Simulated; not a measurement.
# GeNH2 (doublet): correlated methods under varied settings at angle N2–Ge1–H3 = 159.1°

What do other methods and options give for GeNH2 (doublet) at this geometry, and how long do they take?

Method: the settings change from run to run; program: unnamed code, Gaussian basis.

28 further runs of the same task are left out: 1 for a mislabelled method, 12 for a known fault of the program, 12 that didn't finish, 3 set aside as unsound or not needed.

### Step 1. The system

The geometry derives from a PBE0/def2-TZVP stationary point (not a proven minimum). One angle is set to the value named; bond lengths are kept. No spin-orbit coupling is included. The filled d shell of Ge may be among the frozen orbitals whatever the setting's name suggests; the logs give the count.

4 atoms, charge 0, spin multiplicity 2.

Atoms are counted from 1 here; the program's logs count them from 0.

Bond lengths: Ge1–N2 1.713 Å, Ge1–H3 1.581 Å, N2–H4 1.013 Å. Angles: N2–Ge1–H3 159.1°, Ge1–N2–H4 127.4°.

### Step 2. BCCD on UHF/def2-mTZVP

in.yaml reads:

```yaml
crystal:
  periodic: [false, false, false]
  atoms:
    - {symbol: Ge, position_ang: [0.000000, 0.089224, 0.265686]}
    - {symbol: N, position_ang: [0.000000, -0.440116, -1.363252]}
    - {symbol: H, position_ang: [0.000000, 1.082051, 1.496018]}
    - {symbol: H, position_ang: [0.000000, -1.396246, -1.699202]}
basis:
  gaussian: {orbitals: def2-mTZVP}
magnetization: {spin_polarized: true, initial_magnetization: 1}
correlation: {method: bccd, electrons: outside_noble_gas}
```

Started as:

```console
dft run in.yaml --threads 1 --pin off --events-out ev --progress --plain --max-ram 2393MiB
```

The log of the run, cut to the lines that bear on the results:

```text
Functional definition: HF
  name "HF"
  cite "Fock, Z. Phys. 61, 126 (1930) doi:10.1007/BF01340294"
  parent pbe
[...]
566 factors; integrals over basis functions are off by at most 1.2e-3 eV
[...]
mean field -57983.78277474 eV, -2130.8647141522 hartree, gradient 8.7e-6 eV, S^2 1.276622; 25 other end points of the search recorded, 0 dependent functions left out
determinant -57983.78277474 eV, -2130.8647141522 hartree, with singles and doubles -57991.02902726 eV, -2131.1310090206 hartree
determinant -57983.59490520 eV, -2130.8578100739 hartree, with singles and doubles -57991.05488311 eV, -2131.1319592053 hartree
determinant -57982.82897316 eV, -2130.8296625907 hartree, with singles and doubles -57989.90840515 eV, -2131.0898269177 hartree
determinant -57982.39270899 eV, -2130.8136301780 hartree, with singles and doubles -57989.96510900 eV, -2131.0919107455 hartree
determinant -57982.20217394 eV, -2130.8066281442 hartree, with singles and doubles -57989.38964705 eV, -2131.0707629091 hartree
determinant -57981.69781675 eV, -2130.7880933591 hartree, with singles and doubles -57987.99700699 eV, -2131.0195843308 hartree
determinant -57981.69679273 eV, -2130.7880557271 hartree, with singles and doubles -57989.58856664 eV, -2131.0780730690 hartree
determinant -57981.23308972 eV, -2130.7710149559 hartree, with singles and doubles -57987.75000892 eV, -2131.0105073193 hartree
determinant -57981.05531523 eV, -2130.7644818637 hartree, with singles and doubles -57987.21796469 eV, -2130.9909550543 hartree
determinant -57981.01760611 eV, -2130.7630960794 hartree, with singles and doubles -57987.80877430 eV, -2131.0126669072 hartree
determinant -57980.90517295 eV, -2130.7589642369 hartree, with singles and doubles -57987.23888742 eV, -2130.9917239504 hartree
determinant -57980.72711797 eV, -2130.7524208369 hartree, with singles and doubles -57987.04070735 eV, -2130.9844409674 hartree
determinant -57980.67099563 eV, -2130.7503583790 hartree, with singles and doubles -57987.03895040 eV, -2130.9843764006 hartree
determinant -57983.78277474 eV, -2130.8647141522 hartree, with singles and doubles -57991.07017767 eV, -2131.1325212702 hartree
determinant -57983.59490520 eV, -2130.8578100739 hartree, with singles and doubles -57991.06285209 eV, -2131.1322520601 hartree
15 core orbitals not correlated: weight in the atoms' cores, before any rotation towards them, 0.995 or more for the frozen orbitals, at most 0.004 for the correlated occupied ones
reference -57983.59490520 eV, -2130.8578100739 hartree; 6, 5 occupied and 40, 41 virtual orbitals, 566 factors
second order -6.55407346 eV of doubles, -0.00000000 eV of singles
cycle   1  -7.36979028 eV  change    9.8e-2 eV  update   4.8e-2
[...]
cycle  17  -7.44067212 eV  change    4.3e-6 eV  update   7.2e-6
WARN: the results are in doubt because among natural orbitals full CI differs from the method by -0.135 eV
Total energy: -57991.03557732 eV, -2131.1312497309 hartree
In doubt: among natural orbitals full CI differs from the method by -0.135 eV
```

Wall time 23 s (1 thread of Arm Neoverse V2, shared host).

From the report: ⟨S²⟩ of the determinant 1.072 (pure doublet: 0.75); correlation -7.4407 eV; largest double amplitude 0.12. Mind the lines of doubt at the end of the log.

### Step 3. BCCD on ROHF/6-31G

Changes to in.yaml since step 2:

```diff
@@ -8,4 +8,6 @@
 basis:
-  gaussian: {orbitals: def2-mTZVP}
-magnetization: {spin_polarized: true, initial_magnetization: 1}
-correlation: {method: bccd, electrons: outside_noble_gas}
+  gaussian: {orbitals: 6-31G}
+magnetization: {spin_polarized: false, initial_magnetization: 1}
+correlation: {method: bccd, electrons: all}
+scf: {lower_state_search: off}
+output: {forces: true}
```

Same command.

The log of the run, cut to the lines that bear on the results:

```text
Functional definition: HF
  name "HF"
  cite "Fock, Z. Phys. 61, 126 (1930) doi:10.1007/BF01340294"
  parent pbe
[...]
449 factors; integrals over basis functions are off by at most 4.6e-4 eV
[...]
mean field -57973.05543334 eV, -2130.4704916269 hartree, gradient 1.5e-6 eV, S^2 0.750000; 0 other end points of the search recorded, 0 dependent functions left out
reference -57973.05543334 eV, -2130.4704916269 hartree; 21, 20 occupied and 21, 22 virtual orbitals, 449 factors
second order -10.80313066 eV of doubles, -0.03986273 eV of singles
cycle   1  -9.88599050 eV  change    9.6e-1 eV  update   1.3e-1
[...]
cycle  22  -10.47129921 eV  change    5.4e-7 eV  update   3.6e-7
[...]
Total energy: -57983.52673255 eV, -2130.8553047751 hartree
Atom 0 at     0.000000     0.089224     0.265686 Å, force    -0.000000    -3.163664     1.479688 eV/Å
Atom 1 at     0.000000    -0.440116    -1.363252 Å, force     0.000000     1.860883    -0.761695 eV/Å
Atom 2 at     0.000000     1.082051     1.496018 Å, force     0.000000     1.548412    -0.852731 eV/Å
Atom 3 at     0.000000    -1.396246    -1.699202 Å, force     0.000000    -0.245630     0.134738 eV/Å
Dipole moment:     0.000000     0.088759     0.287754 e Å
Checks for a lower state left out: starts, cluster_reference, orbital_swaps, neighbouring_geometries, increment
```

It took 19 s on 1 thread of Arm Neoverse V2, shared host; peak memory 0.31 GiB.

From the report: correlation -10.4713 eV; largest double amplitude 0.15.

### Step 4. BCCD on ROHF/STO-3G

Changes to in.yaml since step 3:

```diff
@@ -8,6 +8,5 @@
 basis:
-  gaussian: {orbitals: 6-31G}
+  gaussian: {orbitals: STO-3G, point_charges: [{charge: -0.50, position_ang: [2.788, 0.068, 0.311]}]}
 magnetization: {spin_polarized: false, initial_magnetization: 1}
-correlation: {method: bccd, electrons: all}
-scf: {lower_state_search: off}
-output: {forces: true}
+hamiltonian: {pseudopotentials: {relativity: scalar}}
+correlation: {method: bccd, electrons: outside_noble_gas}
```

Same command.

The log of the run, cut to the lines that bear on the results:

```text
Functional definition: HF
  name "HF"
  cite "Fock, Z. Phys. 61, 126 (1930) doi:10.1007/BF01340294"
  parent pbe
[...]
270 factors; integrals over basis functions are off by at most 2.6e-5 eV
[...]
mean field -57778.03837887 eV, -2123.3037470626 hartree, gradient 3.0e-6 eV, S^2 0.750000; 6 other end points of the search recorded, 0 dependent functions left out
[...]
determinant -57778.03837887 eV, -2123.3037470626 hartree, with singles and doubles -57781.89472607 eV, -2123.4454652081 hartree
determinant -57776.78864032 eV, -2123.2578200179 hartree, with singles and doubles -57780.44206404 eV, -2123.3920808631 hartree
determinant -57775.58607750 eV, -2123.2136266495 hartree, with singles and doubles -57777.94992136 eV, -2123.3004963091 hartree
determinant -57777.83063046 eV, -2123.2961124492 hartree, with singles and doubles -57781.95580849 eV, -2123.4477099457 hartree
determinant -57777.83063046 eV, -2123.2961124492 hartree, with singles and doubles -57781.95876541 eV, -2123.4478186103 hartree
determinant -57778.03837887 eV, -2123.3037470626 hartree, with singles and doubles -57781.89875380 eV, -2123.4456132246 hartree
unrestricted determinant -57778.85527906 eV, -2123.3337675906 hartree, S^2 1.4279
15 core orbitals not correlated, not the lowest: weight in the atoms' cores, before any rotation towards them, 0.779 or more for the frozen orbitals, at most 0.169 for the correlated occupied ones
reference -57778.03837887 eV, -2123.3037470626 hartree; 6, 5 occupied and 4, 5 virtual orbitals, 270 factors
second order -3.19486263 eV of doubles, -0.01779455 eV of singles
cycle   1  -3.85951463 eV  change    8.6e-4 eV  update   5.3e-2
[...]
cycle  14  -3.83369000 eV  change   -3.0e-6 eV  update   6.0e-6
WARN: the results are in doubt because among natural orbitals full CI differs from the method by -0.195 eV
Total energy: -57781.87206887 eV, -2123.4446325713 hartree
Relativity: scalar
In doubt: among natural orbitals full CI differs from the method by -0.195 eV
```

Wall time 1.2 s (1 thread of Arm Neoverse V2, shared host).

From the report: correlation -3.8337 eV; largest double amplitude 0.15. Mind the lines of doubt at the end of the log.

### Step 5. CCSD(T)/STO-3G

in.yaml reads:

```yaml
crystal:
  periodic: [false, false, false]
  atoms:
    - {symbol: Ge, position_ang: [0.000000, 0.089224, 0.265686]}
    - {symbol: N, position_ang: [0.000000, -0.440116, -1.363252]}
    - {symbol: H, position_ang: [0.000000, 1.082051, 1.496018]}
    - {symbol: H, position_ang: [0.000000, -1.396246, -1.699202]}
basis:
  gaussian: {orbitals: STO-3G}
magnetization: {spin_polarized: false, initial_magnetization: 1}
hamiltonian: {xc: {name: r2SCAN}}
correlation: {method: ccsd_t, electrons: valence}
```

Launched as before.

The log of the run, cut to the lines that bear on the results:

```text
Functional definition: r2SCAN
  name "r2SCAN"
  cite "Furness, Kaplan, Ning, Perdew & Sun, J. Phys. Chem. Lett. 11, 8208 (2020) doi:10.1021/acs.jpclett.0c02405"
  cite "Furness, Kaplan, Ning, Perdew & Sun, J. Phys. Chem. Lett. 11, 9248 (2020) doi:10.1021/acs.jpclett.0c03077"
  parent r2scan
[...]
270 factors; integrals over basis functions are off by at most 2.7e-5 eV
[...]
mean field -57366.91180185 eV, -2108.1951240286 hartree, gradient 3.8e-6 eV, S^2 0.750000; 9 other end points of the search recorded, 0 dependent functions left out
unrestricted determinant -57320.34763243 eV, -2106.4839223648 hartree, S^2 1.3487
10 core orbitals not correlated: weight in the atoms' cores, before any rotation towards them, 0.999 or more for the frozen orbitals, at most 0.000 for the correlated occupied ones
reference -57318.62395299 eV, -2106.4205783137 hartree; 11, 10 occupied and 4, 5 virtual orbitals, 270 factors
second order -4.32963615 eV of doubles, -0.90731523 eV of singles
cycle   1  -4.60308914 eV  change    5.9e-1 eV  update   1.4e-1
[...]
cycle  14  -5.32234317 eV  change   -1.7e-5 eV  update   1.4e-5
perturbative correction -0.20101318 eV, -0.0073870980 hartree
WARN: the results are in doubt because among natural orbitals full CI differs from the method by -0.089 eV
Total energy: -57324.14730934 eV, -2106.6235579157 hartree
In doubt: among natural orbitals full CI differs from the method by -0.089 eV
```

Wall time 9 s (1 thread of Arm Neoverse V2, shared host).

From the report: correlation -5.5234 eV; T1 0.040; largest double amplitude 0.22. The orbitals are Kohn-Sham ones, so correlation energy and T1 don't compare with those on Hartree-Fock orbitals. The program marks this result as in doubt; its last lines say why.

### Step 6. CCSDTQ on UHF/STO-3G

Changes to in.yaml since step 5:

```diff
@@ -9,4 +9,6 @@
   gaussian: {orbitals: STO-3G}
-magnetization: {spin_polarized: false, initial_magnetization: 1}
-hamiltonian: {xc: {name: r2SCAN}}
-correlation: {method: ccsd_t, electrons: valence}
+magnetization: {spin_polarized: true, initial_magnetization: 1}
+hamiltonian: {pseudopotentials: {relativity: none}}
+correlation: {method: ccsdtq, electrons: outside_noble_gas}
+scf: {lower_state_search: full}
+output: {forces: true}
```

The command is unchanged.

The log of the run, cut to the lines that bear on the results:

```text
Functional definition: HF
  name "HF"
  cite "Fock, Z. Phys. 61, 126 (1930) doi:10.1007/BF01340294"
  parent pbe
[...]
337 factors; integrals over basis functions are off by at most 4.0e-8 eV
[...]
mean field -57320.85885231 eV, -2106.5027093488 hartree, gradient 2.9e-6 eV, S^2 1.442345; 26 other end points of the search recorded, 0 dependent functions left out
determinant -57320.85885231 eV, -2106.5027093488 hartree, with singles and doubles -57323.91172283 eV, -2106.6149002711 hartree
determinant -57320.34771252 eV, -2106.4839253079 hartree, with singles and doubles -57323.81145387 eV, -2106.6112154548 hartree
determinant -57319.80675085 eV, -2106.4640453333 hartree, with singles and doubles -57322.53371366 eV, -2106.5642593682 hartree
determinant -57319.26061506 eV, -2106.4439752133 hartree, with singles and doubles -57322.46897108 eV, -2106.5618801224 hartree
[...]
15 core orbitals not correlated, not the lowest: weight in the atoms' cores, before any rotation towards them, 0.717 or more for the frozen orbitals, at most 0.300 for the correlated occupied ones
reference -57320.85885231 eV, -2106.5027093488 hartree; 6, 5 occupied and 4, 5 virtual orbitals, 337 factors
second order -1.59177196 eV of doubles, -0.00000000 eV of singles
cycle   1  -2.00740508 eV  change   -4.2e-1 eV  update   9.1e-2
[...]
cycle  32  -3.21820985 eV  change    3.3e-7 eV  update   3.5e-7
[...]
Total energy: -57324.07706216 eV, -2106.6209763793 hartree
Atom 0 at     0.000000     0.089224     0.265686 Å, force    -0.000000    -3.742031     0.114520 eV/Å
Atom 1 at     0.000000    -0.440116    -1.363252 Å, force     0.000000     6.243335     2.155416 eV/Å
Atom 2 at     0.000000     1.082051     1.496018 Å, force     0.000000     0.256937    -2.689440 eV/Å
Atom 3 at     0.000000    -1.396246    -1.699202 Å, force    -0.000000    -2.758240     0.419503 eV/Å
Dipole moment:    -0.000000     0.044474     0.178030 e Å
```

Wall time 86 s (1 thread of Arm Neoverse V2, shared host); peak memory 0.6 GiB.

From the report: ⟨S²⟩ of the determinant 1.442 (pure doublet: 0.75); correlation -3.2182 eV; T1 0.102; largest double amplitude 0.33. The determinant is far from a pure spin state, so its energy mixes those of several spin states (harmless only where they are near-degenerate, as at dissociation).

### Step 7. All runs side by side

 † marks a result that the program doubts.

```
                                                        level         correlated  functions  energy (eV)   time
                                     BCCD on UHF/def2-mTZVP †  outside noble gas         61  -57991.0356   23 s
                                           BCCD on ROHF/6-31G                all         42  -57983.5267   19 s
BCCD on ROHF/STO-3G (beside a point charge, relativity set) †  outside noble gas         25  -57781.8721  1.2 s
                        CCSD(T)/STO-3G (on r2SCAN orbitals) †            valence         25  -57324.1473    9 s
                                         CCSDTQ on UHF/STO-3G  outside noble gas         25  -57324.0771   86 s
```

### Step 8. Summary of results

| quantity | value |
| --- | --- |
| runs | 5 |
| quickest | BCCD on ROHF/STO-3G (beside a point charge, relativity set) †, 1.2 s |
| slowest | CCSDTQ on UHF/STO-3G, 86 s |

In words: Total energies in different bases, with other cores or another treatment of relativity can't be set against each other. CCSDTQ on UHF/STO-3G took 73 times as long as BCCD on ROHF/STO-3G (beside a point charge, relativity set) †; the jobs differ in more than the method.
